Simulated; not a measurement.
# Ca3LuH2: what a guessed cell relaxes into, part 3 of 3

The task: take a trial cell of Ca3LuH2 to zero force and stress.

DFT PBE, scalar-relativistic, plane waves, PAW. The steps go on from the part before.

## Step 5: Relaxation on the finer mesh

The end of the coarse run is made exact in the group found at a tolerance of 0.06 Å and reduced to its primitive cell.

File input.yaml:

```yaml
crystal:
  lattice:
    - [6.9816592735, 0.0, 0.0]
    - [-3.4908296367, 6.0462942914, 0.0]
    - [0.0, 0.0, 3.2682520609]
  atoms:
    - { symbol: Ca, position: [0.5, 0.0, 0.5] }
    - { symbol: Ca, position: [0.0, 0.5, 0.5] }
    - { symbol: Ca, position: [0.5, 0.5, 0.5] }
    - { symbol: Lu, position: [0.0, 0.0, 0.0] }
    - { symbol: H, position: [0.3333333333, 0.6666666667, 0.0] }
    - { symbol: H, position: [0.6666666667, 0.3333333333, 0.0] }
basis:
  ecutwfc: 420
kpoints:
  mp_grid: { grid: [6, 6, 12] }
hamiltonian:
  xc: pbe
scf:
  occupations: { method: gaussian, width: 0.1 }
output:
  forces: true
  stress: true
  eigenvalues: true
  write_density: true
  write_potential: true
  elf: true
  volumetric_format: npy
relax:
  adjacent_minimum: "off"
  f_tol: 0.01
  max_steps: 80
  cell: { stress_tol: 0.05 }
```

On the command line:

```console
$ dft run input.yaml --threads 1 --pin off --max-ram 2048MiB --backend cpu --events-out ev --progress --plain --runs-dir out
```

What it wrote:

```text
Warning: RAYON_NUM_THREADS=1 ignored (pool sized by the plan → 1); use --threads N
Engine: dft, aarch64-unknown-linux-gnu
Pseudopotentials: kind: paw
Pseudopotential: Ca, paw, valence charge 10, recommended cutoff 420 eV (normal), Ca.paw
Pseudopotential: Lu, paw, valence charge 25, recommended cutoff 420 eV (normal), Lu.paw
Pseudopotential: H, paw, valence charge 1, recommended cutoff 420 eV (normal), H.paw
Functional definition: PBE
  parameter kappa = 0.804
  parameter beta = 0.06672455060314922
  exchange = pbe_x(kappa = kappa, mu = beta*pi^2/3)
  correlation = pbe_c(beta = beta)
Crystal: 6 atoms, lattice volume = 137.963 Å³
Basis set: ecut = 420 eV, 2669 PW (Γ), exchange–correlation on 96×96×48 points (8 copies of the dense FFT grid, shifted against one another)
Bands: 35, of which v1, the nominal top of the filled ones, is band 29 counted from 1 (28 counted from 0)
Symmetry: 24 space group operations
Space group: P6/mmm (ITA 191), of the structure as read, at distance tolerance 5.2e-5 Å
k-points: 49 of 432
Non-local potential: Ca, projectors of the file, l = 0: 3, l = 1: 2, l = 2: 2
Non-local potential: Lu, projectors of the file, l = 0: 3, l = 1: 2, l = 2: 2, l = 3: 3
Non-local potential: H, projectors of the file, l = 0: 2, l = 1: 1
PAW form: soft (Blöchl's): semilocal exchange-correlation on the pseudo side does not see the compensation charge
PAW one-centre angular grid: Ca, 110 points (default); XC on 64 Gauss nodes
PAW one-centre angular grid: Lu, 590 points (default); XC on 64 Gauss nodes
PAW one-centre angular grid: H, 110 points (default); XC on 64 Gauss nodes
Initial density: superposition of atomic densities (neutral atoms: chi_scale 0, normalization atom), corrected by the library's trained network
Initial wavefunctions: pseudopotential atomic-orbital guess
Functional: x = pbe(κ = 0.804, μ = 0.2195149727645171), c = pbe(β = 0.06672455060314922)
SCF iter   1: F=—  HF=-20214.954596 eV  |F-HF|=—  |Δ(HF+E_count)|=         —  Δρ=3.72e-3  dr2=7.06e-2  ethr=1.77e-3  ⟨swp⟩=12.8  Hψ=9896  notcnv=0
preconditioner: auto → Kerker (q_TF=auto, 2.355 Å⁻¹)  [metal: Δε(μ)=0.001 eV  Ē_g=5.364 eV  σ=0.100 eV  W_gap=0.01  n_scr=32 (ndim 8)  ℏωp=15.8 eV  f_vac=0.000  D(μ)=5.02/eV (n_scr^D=32)]
SCF iter   2: F=—  HF=-20214.946510 eV  |F-HF|=—  |Δ(HF+E_count)|=   8.09e-3  Δρ=2.07e-3  dr2=1.77e-2  ethr=1.24e-4  ⟨swp⟩=2.5  Hψ=3222  notcnv=0  defer=4
SCF iter   3: F=—  HF=-20214.945850 eV  |F-HF|=—  |Δ(HF+E_count)|=   6.61e-4  Δρ=1.62e-3  dr2=5.98e-3  ethr=3.10e-5  ⟨swp⟩=2.4  Hψ=3194  notcnv=0  defer=7
SCF iter   4: F=—  HF=-20214.942247 eV  |F-HF|=—  |Δ(HF+E_count)|=   3.60e-3  Δρ=6.97e-4  dr2=1.00e-3  ethr=1.05e-5  ⟨swp⟩=2.4  Hψ=3578  notcnv=0  defer=6
SCF iter   5: F=—  HF=-20214.942229 eV  |F-HF|=—  |Δ(HF+E_count)|=   1.82e-5  Δρ=2.28e-4  dr2=7.83e-5  ethr=1.76e-6  ⟨swp⟩=2.0  Hψ=3088  notcnv=0  defer=6
SCF iter   6: F=—  HF=-20214.942210 eV  |F-HF|=—  |Δ(HF+E_count)|=   1.86e-5  Δρ=5.48e-5  dr2=3.33e-6  ethr=1.37e-7  ⟨swp⟩=2.7  Hψ=3447  notcnv=0  defer=6
SCF iter   7: F=—  HF=-20214.942217 eV  |F-HF|=—  |Δ(HF+E_count)|=   6.80e-6  Δρ=2.23e-5  dr2=7.99e-7  ethr=5.84e-9  ⟨swp⟩=2.5  Hψ=3142  notcnv=0  defer=6
SCF iter   8: F=—  HF=-20214.942216 eV  |F-HF|=—  |Δ(HF+E_count)|=   1.19e-6  Δρ=4.65e-6  dr2=4.67e-8  ethr=1.75e-10  ⟨swp⟩=15.0  Hψ=19352  notcnv=0
SCF iter   9: F=-20214.942216 eV  HF=-20214.942216 eV  |F-HF|=7.75e-10  |Δ(HF+E_count)|=   3.02e-9  Δρ=1.53e-6  dr2=4.71e-9  ethr=8.19e-11  ⟨swp⟩=9.7  Hψ=12721  notcnv=0
SCF 1 converged in 9 iterations: F = -20214.942216 eV  dr2 = 4.71e-9
relax step   1: F+E_penalty+E_count = -20214.94221603 eV  Δ(F+E_penalty+E_count) = +0.000e0 eV  max|allowed force component| = 1.024e-19 eV/Å  Δτ_max = 0.0000 Å  P = +0.070 GPa  Ω = 137.963 Å³  (9 SCF iters, dr2 threshold 1.00e-7 eV, accepted)
Crystal: 6 atoms, lattice volume = 138.307 Å³
Initial density: handed on by an earlier stage of this run
Initial wavefunctions: those handed on with the density
iter 1 solved again at ethr=7.79e-8 eV; its pass at ethr=3.10e-3 eV (dr2=4.44e-5 eV) is discarded
SCF iter   1: F=—  HF=-20214.942200 eV  |F-HF|=—  |Δ(HF+E_count)|=         —  Δρ=1.10e-4  dr2=5.05e-5  ethr=7.79e-8  ⟨swp⟩=2.5  Hψ=10200  notcnv=0
preconditioner: auto → Kerker (q_TF=auto, 2.354 Å⁻¹)  [metal: Δε(μ)=0.002 eV  Ē_g=5.320 eV  σ=0.100 eV  W_gap=0.01  n_scr=32 (ndim 8)  ℏωp=15.8 eV  f_vac=0.000  D(μ)=5.14/eV (n_scr^D=32)]
SCF iter   2: F=—  HF=-20214.942197 eV  |F-HF|=—  |Δ(HF+E_count)|=   3.27e-6  Δρ=4.88e-5  dr2=8.76e-6  ethr=7.79e-8  ⟨swp⟩=2.0  Hψ=2433  notcnv=0
SCF iter   3: F=—  HF=-20214.942198 eV  |F-HF|=—  |Δ(HF+E_count)|=   1.06e-6  Δρ=3.36e-5  dr2=2.50e-6  ethr=1.54e-8  ⟨swp⟩=2.1  Hψ=3020  notcnv=0
SCF iter   4: F=—  HF=-20214.942197 eV  |F-HF|=—  |Δ(HF+E_count)|=   1.27e-6  Δρ=1.42e-5  dr2=4.02e-7  ethr=4.39e-9  ⟨swp⟩=2.3  Hψ=3309  notcnv=0
SCF iter   5: F=—  HF=-20214.942197 eV  |F-HF|=—  |Δ(HF+E_count)|=   7.29e-8  Δρ=4.50e-6  dr2=2.51e-8  ethr=7.06e-10  ⟨swp⟩=2.1  Hψ=3136  notcnv=0
SCF iter   6: F=-20214.942197 eV  HF=-20214.942197 eV  |F-HF|=1.67e-10  |Δ(HF+E_count)|=   3.30e-9  Δρ=1.83e-6  dr2=3.05e-9  ethr=2.33e-11  ⟨swp⟩=11.2  Hψ=14998  notcnv=0
SCF 2 converged in 6 iterations: F = -20214.942197 eV  dr2 = 3.05e-9
relax step   2: F+E_penalty+E_count = -20214.94219679 eV  Δ(F+E_penalty+E_count) = +1.925e-5 eV  max|allowed force component| = 3.915e-19 eV/Å  Δτ_max = 0.0000 Å  P = -0.009 GPa  Ω = 138.307 Å³  energy of the carried Pulay correction = -8.359e-5 eV  (6 SCF iters, dr2 threshold 1.33e-8 eV, accepted)
Initial wavefunctions: pseudopotential atomic-orbital guess (no wavefunctions were taken with the density)
iter 1 solved again at ethr=3.19e-7 eV; its pass at ethr=3.10e-3 eV (dr2=1.82e-4 eV) is discarded
SCF iter   1: F=—  HF=-20214.942273 eV  |F-HF|=—  |Δ(HF+E_count)|=         —  Δρ=2.36e-5  dr2=2.26e-8  ethr=3.19e-7  ⟨swp⟩=4.2  Hψ=15566  notcnv=0
eigensolver tolerance schedule: the retry pair's looser diagonalisation over-reported the residual by 8054.54 of it (diagonalisation noise at 4.89 of the residual, at the tolerance the schedule requests for it); recorded, not acted on — ethr = c·dr2/N_el stays at c = 1.0e-1
preconditioner: auto → Kerker (q_TF=auto, 2.354 Å⁻¹)  [metal: Δε(μ)=0.002 eV  Ē_g=5.315 eV  σ=0.100 eV  W_gap=0.01  n_scr=32 (ndim 8)  ℏωp=15.8 eV  f_vac=0.000  D(μ)=5.14/eV (n_scr^D=32)]
SCF iter   2: F=—  HF=-20214.942279 eV  |F-HF|=—  |Δ(HF+E_count)|=   5.77e-6  Δρ=1.20e-5  dr2=6.26e-9  ethr=3.97e-11  ⟨swp⟩=4.0  Hψ=5682  notcnv=0
SCF iter   3: F=—  HF=-20214.942280 eV  |F-HF|=—  |Δ(HF+E_count)|=   1.52e-6  Δρ=1.74e-6  dr2=2.42e-9  ethr=1.10e-11  ⟨swp⟩=2.6  Hψ=3222  notcnv=0
SCF iter   4: F=—  HF=-20214.942280 eV  |F-HF|=—  |Δ(HF+E_count)|=   1.06e-8  Δρ=3.64e-7  dr2=6.03e-11  ethr=4.24e-12  ⟨swp⟩=3.0  Hψ=3583  notcnv=0
SCF iter   5: F=-20214.942280 eV  HF=-20214.942280 eV  |F-HF|=1.24e-10  |Δ(HF+E_count)|=  2.62e-10  Δρ=2.01e-7  dr2=2.81e-11  ethr=1.00e-12  ⟨swp⟩=10.5  Hψ=13070  notcnv=0
SCF 3 converged in 5 iterations: F = -20214.942280 eV  dr2 = 2.81e-11
relax step   3: F+E_penalty+E_count = -20214.94228024 eV  Δ(F+E_penalty+E_count) = -8.345e-5 eV  max|allowed force component| = 3.554e-19 eV/Å  Δτ_max = 0.0000 Å  P = -0.008 GPa  Ω = 138.307 Å³  stress off target by 1.51e-2 GPa  SCF on the basis re-selected at this cell (its energy is not comparable with the rows above)  (5 SCF iters)
basis re-selected at this cell: Δ(F+E_penalty+E_count) = -8.345e-5 eV, ΔP = +0.000 GPa vs the last step (what re-selecting the basis moved, of the pressure what is left beyond the Pulay correction that the steps carried, after the strain that the cell walked since its last selection, with what the two solves' SCF thresholds leave and, on support functions, any second-order correction that the steps lacked; it is no measure of the basis error at this ecutwfc). This SCF's stress stands 1.51e-2 GPa from its target on what of the cell is left free (relax.cell.stress_tol is 5.00e-2 GPa) and its largest allowed force component is 3.55e-19 eV/Å (relax.f_tol is 1.00e-2 eV/Å): within both
SCF converged after 5 iterations
Free energy (F): -20214.942280 eV
Harris-Foulkes:  -20214.942280 eV  (|F-HF|=1.24e-10)
Internal energy: -20214.916580 eV  (E = F + TS)
E sigma→0 (E₀):  -20214.929430 eV
Entropy (-TS):   -0.025700 eV (-4.283 meV/atom)
Fermi energy:    8.021788 eV
--- Per-component energies (eV) ---
  E_band       = -588.530406
  E_kinetic    = 1273.798918
  E_local      = -10645.931384  (includes V_loc(G=0)·N_el)
  E_nonlocal   = 771.197156
  E_hartree    = 4322.880910
  E_xc         = -645.151744
  E_vxc        = -791.455474  (∫ρ·V_xc dr)
  E_paw        = -9950.091198  (= ΣΔE_a)
  E_vpaw       = 158.100959  (= ΣTr[D̂ρ^β])
  E_aug_tail   = -0.002178  (compensation charges beyond the density's cutoff)
  E_ewald      = -5341.617060
  E_smearing   = -0.025700  (= −TS)
  E_closure    = -0.000000  (closes the sum)
  Σ components = -20214.942280   (vs F -20214.942280, Δ=0.00e0)
--- Forces (eV/Å), atoms counted from 1 ---
  atom   1  Ca     0.00000000     0.00000000     0.00000000
  atom   2  Ca     0.00000000     0.00000000     0.00000000
  atom   3  Ca     0.00000000     0.00000000     0.00000000
  atom   4  Lu    -0.00000000     0.00000000     0.00000000
  atom   5  H      0.00000000    -0.00000000    -0.00000000
  atom   6  H     -0.00000000     0.00000000     0.00000000
  max |Σ_I F_I| component: 7.23e-20 eV/Å
--- Stress (GPa, compression-positive) ---
       -0.015086       0.000000       0.000000
        0.000000      -0.015086       0.000000
        0.000000       0.000000       0.005642
  P = ⅓ Tr σ = -0.0082 GPa (-0.082 kbar)
--- Band table (eV; the first three rows and the last of 49) ---
  k-point 0: bands = ["-48.8377", "-33.7704", "-33.7398", "-33.7398", "-19.5020", "-19.5020", "-19.2444", "-15.0116", "-14.7943", "-14.7943", "-14.6562", "-14.6404", "-14.6404", "-14.6281", "-14.6281", "-14.5961", "1.6165", "2.4268", "2.4268", "2.4330", "2.4349", "2.4703", "2.4703", "2.4826", "3.5502", "4.6193", "6.5638", "6.5638", "7.7849", "7.7849", "8.1259", "9.1771", "9.1771", "9.2341", "10.4391"]
  k-point 1: bands = ["-48.8364", "-33.7674", "-33.7370", "-33.7370", "-19.4990", "-19.4990", "-19.2734", "-15.0067", "-14.7909", "-14.7909", "-14.6854", "-14.6552", "-14.6552", "-14.6377", "-14.6377", "-14.5933", "1.7202", "2.4300", "2.4300", "2.4332", "2.4350", "2.4688", "2.4688", "2.4760", "3.5407", "4.7589", "6.6805", "6.6805", "7.7605", "7.7605", "8.2460", "9.2957", "9.2957", "9.3219", "10.4792"]
  k-point 2: bands = ["-48.8328", "-33.7594", "-33.7293", "-33.7293", "-19.4906", "-19.4906", "-19.3518", "-14.9932", "-14.7817", "-14.7817", "-14.7644", "-14.7285", "-14.7285", "-14.6302", "-14.6302", "-14.5857", "2.0208", "2.4336", "2.4353", "2.4390", "2.4390", "2.4598", "2.4648", "2.4648", "3.5135", "5.1544", "7.0133", "7.0133", "7.7006", "7.7006", "8.5090", "9.5692", "9.6292", "9.6292", "10.3559"]
  k-point 48: bands = ["-48.8180", "-33.7120", "-33.7120", "-33.6975", "-19.6623", "-19.4561", "-19.4561", "-15.0479", "-15.0479", "-15.0198", "-14.8176", "-14.8176", "-14.6831", "-14.6602", "-14.6018", "-14.6018", "2.4106", "2.4371", "2.4382", "2.4504", "2.4504", "2.4796", "2.4796", "3.6572", "3.6572", "6.6373", "7.1616", "7.1616", "8.4316", "8.4316", "8.4583", "8.8861", "8.8861", "10.1335", "10.1544"]
--- Relaxed structure (2 steps of the walk, 2 accepted, 1 SCFs on fresh bases) ---
  F+E_penalty+E_count = -20214.94228024 eV   max|allowed force component| = 3.554e-19 eV/Å   (the final SCF, on the basis selected at the relaxed cell)
  cell:  # Å, volume = 138.3072 Å³
    - [6.988134205496988, -2.8894250760797695e-11, 8.350907350060088e-31]
    - [-3.4940671027234704, 6.051901747029824, -1.749279490481428e-19]
    - [-4.06050717997162e-35, -9.455521058519297e-20, 3.2703310835753925]
  atoms:
    - { symbol: Ca, position: [0.5000000000000001, -3.7667163465387626e-28, 0.5] }
    - { symbol: Ca, position: [3.9060122973389226e-21, 0.5000000000000001, 0.5] }
    - { symbol: Ca, position: [0.5, 0.5000000000000001, 0.5] }
    - { symbol: Lu, position: [1.0283472215648713e-35, 4.092233819211984e-36, 7.24454326306137e-71] }
    - { symbol: H, position: [0.3333333333333333, 0.6666666666666667, 0.0] }
    - { symbol: H, position: [0.6666666666666667, 0.3333333333333333, 9.027796614315168e-36] }
```

It took 64 s on 1 thread of Arm Neoverse V2, shared host; peak memory 0.57 GiB.

Step by step:

```csv
step,energy from step 1 (eV/cell),largest force component (eV/Å),pressure (GPa),volume (Å³)
1,0.0000,0.0000,0.07,137.96
2,0.0000,0.0000,-0.01,138.31
3,-0.0001,0.0000,-0.01,138.31
```

Step 1 is the start. Step 3 repeats the geometry before it on a plane-wave basis chosen anew for that cell, so its energy need not be comparable with the rows above.

|  | before | after | change |
| --- | --- | --- | --- |
| a (Å) | 6.982 | 6.988 | +0.1 % |
| b (Å) | 6.982 | 6.988 | +0.1 % |
| c (Å) | 3.268 | 3.270 | +0.1 % |
| volume (Å³/atom) | 22.99 | 23.05 | +0.2 % |
| shortest distance (Å) | 2.595 | 2.597 | +0.1 % |
| space group (0.01 Å) | P6/mmm | P6/mmm | same |

Forces and stress were held to the start's 24 operations: a distortion of lower symmetry was not tested.

Density in a lattice plane of the grid's cell (edges 6.99 and 6.99 Å, at 0.000 of the third edge), which holds Lu and H.

Ten even steps from ' ' (0.06 e/Å³) to '@' (47.50 e/Å³):
```
==::                                        ::==
                                            ....
                                                
                                                
                                                
                                                
                                                
                                                
                                                
                                                
                                                
                                                
                                                
                                                
                                                
                                                
                                                
  ....                                          
====::                                        ::
@@**..                                      ..**
```
Columns run along the first of these edges and rows up along the second, over one cell in 24 and 20 even steps from the bottom left corner. Atoms in the plane (fractional): Lu at (0.00, 0.00), H at (0.33, 0.67), H at (0.67, 0.33).

ELF in the same plane.

Values, 12 rows by 12 columns:
```
0.85 0.28 0.13 0.46 0.26 0.11 0.11 0.26 0.46 0.13 0.28 0.85
0.12 0.13 0.43 0.35 0.42 0.60 0.41 0.34 0.43 0.13 0.11 0.28
0.30 0.46 0.35 0.62 0.97 0.98 0.61 0.35 0.47 0.30 0.13 0.13
0.43 0.26 0.42 0.97 1.00 0.97 0.42 0.26 0.44 0.47 0.43 0.46
0.12 0.11 0.60 0.98 0.97 0.59 0.11 0.12 0.26 0.35 0.34 0.26
0.04 0.11 0.41 0.61 0.42 0.11 0.04 0.11 0.42 0.61 0.41 0.11
0.12 0.26 0.34 0.35 0.26 0.12 0.11 0.59 0.97 0.98 0.60 0.11
0.43 0.46 0.43 0.47 0.44 0.26 0.42 0.97 1.00 0.97 0.42 0.26
0.30 0.13 0.13 0.30 0.47 0.35 0.61 0.98 0.97 0.62 0.35 0.46
0.12 0.28 0.11 0.13 0.43 0.34 0.41 0.60 0.42 0.35 0.43 0.13
0.85 0.85 0.28 0.13 0.46 0.26 0.11 0.11 0.26 0.46 0.13 0.28
0.79 0.85 0.12 0.30 0.43 0.12 0.04 0.12 0.43 0.30 0.12 0.85
```
Columns run along the first of these edges and rows up along the second, over one cell in 12 and 12 even steps from the bottom left corner. Atoms in the plane (fractional): Lu at (0.00, 0.00), H at (0.33, 0.67), H at (0.67, 0.33).

Both are smooth fields of the valence electrons: close to the nuclei they are not physical.

Outside the cores ELF peaks at 1.00 at H; 0.72 between the atoms, 2.2 Å from Ca.

## Step 6: Outcome

What follows sums up all 3 parts. Changes of volume or cell count from the first structure of part 1.

```
                                                              quantity                                                                       value
                                symmetry at the end (tolerance 0.05 Å)                                                space group P6/mmm (No. 191)
                                                     conventional cell  a = 6.988 Å, b = 6.988 Å, c = 3.270 Å, α = 90.00°, β = 90.00°, γ = 120.00°
                                                                volume                                                               23.05 Å³/atom
energy over the elements (uncorrected; H, N, O, F and Cl as molecules)                                                               -0.03 eV/atom
                                                       gap on the mesh                                                                none (metal)
```

The space group P6/mmm (No. 191) is kept, and the volume per atom grows by 16.6 % from the first guess. The formation energy of this structure is too near zero to say whether it is bound against the elements. No finished test with a distortion of lower symmetry is shown, so the end may be a saddle point. Spin-orbit coupling is left out for Lu.
